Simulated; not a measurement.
This script for a frozen displacement of one atom of La2PBr2, space group P-3m1 with the program, Python API holds a mistake.

`la2pbr2.xyz`
```text
5
Lattice="4.2695464 0.0 0.0 -2.1347732 3.69753564 0.0 0.0 0.0 10.20333621" Properties=species:S:1:pos:R:3 pbc="T T T"
La   -0.00000002    2.46502377    8.56407281
La    2.13477322    1.23251187    1.63926340
P     0.00000000    0.00000000    0.00000000
Br    2.13477322    1.23251187    6.69744234
Br   -0.00000002    2.46502377    3.50589387
```

`run_push.py`
```python
'''Frozen displacement of one atom in La2PBr2.'''

import dft as az
import numpy as np

system = az.Crystal.from_extxyz('la2pbr2.xyz')

inverse = np.linalg.inv(np.array(system.lattice.vectors))
home = np.array(system.sites[1].position)
values = np.linspace(-0.1, 0.1, 5)
energies, pulls = [], []
for shift in values:
    moved = system.move(1, to=home + shift * inverse[1])
    job = (
        moved.calculation()
        .kpoints(mesh=(6, 6, 3))
        .scf(extra_bands=-2)
        .functional(az.Functional.LDA)
        .occupations('cold', width=0.15)
        .basis(550)  # a bare number is in eV
        .forces()
    )
    summary = job.run().report
    energies.append(summary['free_energy_ev'])
    pulls.append(summary['forces_ev_ang'][1][1])

# the force is minus the slope of the free energy
print('shift (A)   dE (eV)   force along y (eV/A)')
for shift, e, f in zip(values, energies, pulls):
    print(f'{shift:8.3f} {e - energies[2]:10.5f} {f:12.4f}')
print(f'stiffness from energies {2 * np.polyfit(values, energies, 2)[0]:.3f}, from forces {-np.polyfit(values, pulls, 1)[0]:.3f} eV/A^2')
```

Output of `python run_push.py`:
```text
Traceback (most recent call last):
  File "run_push.py", line 23, in <module>
    summary = job.run().report
              ~~~~~~~^^
  ...
dft.RefusalError: YAML parse error: error: line 20 column 18: invalid u64
  --> <input>:20:18
   |
18 |   xc: lda
19 | scf:
20 |   n_extra_bands: -2
   |                  ^ invalid u64
21 |   occupations:
22 |     method: cold
   |
```
(Library frames cut from the traceback.)

Why does it end like this?

The fault: a negative count of extra bands. The change:

```diff
--- before
+++ after
@@ -16,3 +16,3 @@
         .kpoints(mesh=(6, 6, 3))
-        .scf(extra_bands=-2)
+        .scf(tolerance=1e-10)
         .functional(az.Functional.LDA)
```

The mended script runs so:

Running `python run_push.py` prints:
```text
shift (A)   dE (eV)   force along y (eV/A)
  -0.100    0.02227       0.4433
  -0.050    0.00560       0.2232
   0.000    0.00000       0.0000
   0.050    0.00569      -0.2286
   0.100    0.02298      -0.4645
stiffness from energies 4.527, from forces 4.535 eV/A^2
```

Caveats:
- The cell holds an odd number of electrons and is run without spin, so a magnetic state may lie lower.
- For a metal this k-point mesh is coarse: on a finer one energies can move by several to tens of meV an atom and pressures by half a GPa or more, differences at one mesh by less.
- In a metal a curvature from energy changes of a few meV or less hangs on mesh and smearing, in size and even in sign.
- This cell is a computed structure, which may not be the phase found in nature.
- All periodic images of the atom move with it, so the curvature is one diagonal element of the zone-centre force constants and no normal mode; a positive value doesn't exclude soft modes in which several atoms move.
- Timing: 83 s on 1 thread of Arm Neoverse V2 (shared host), peak memory 0.55 GiB.
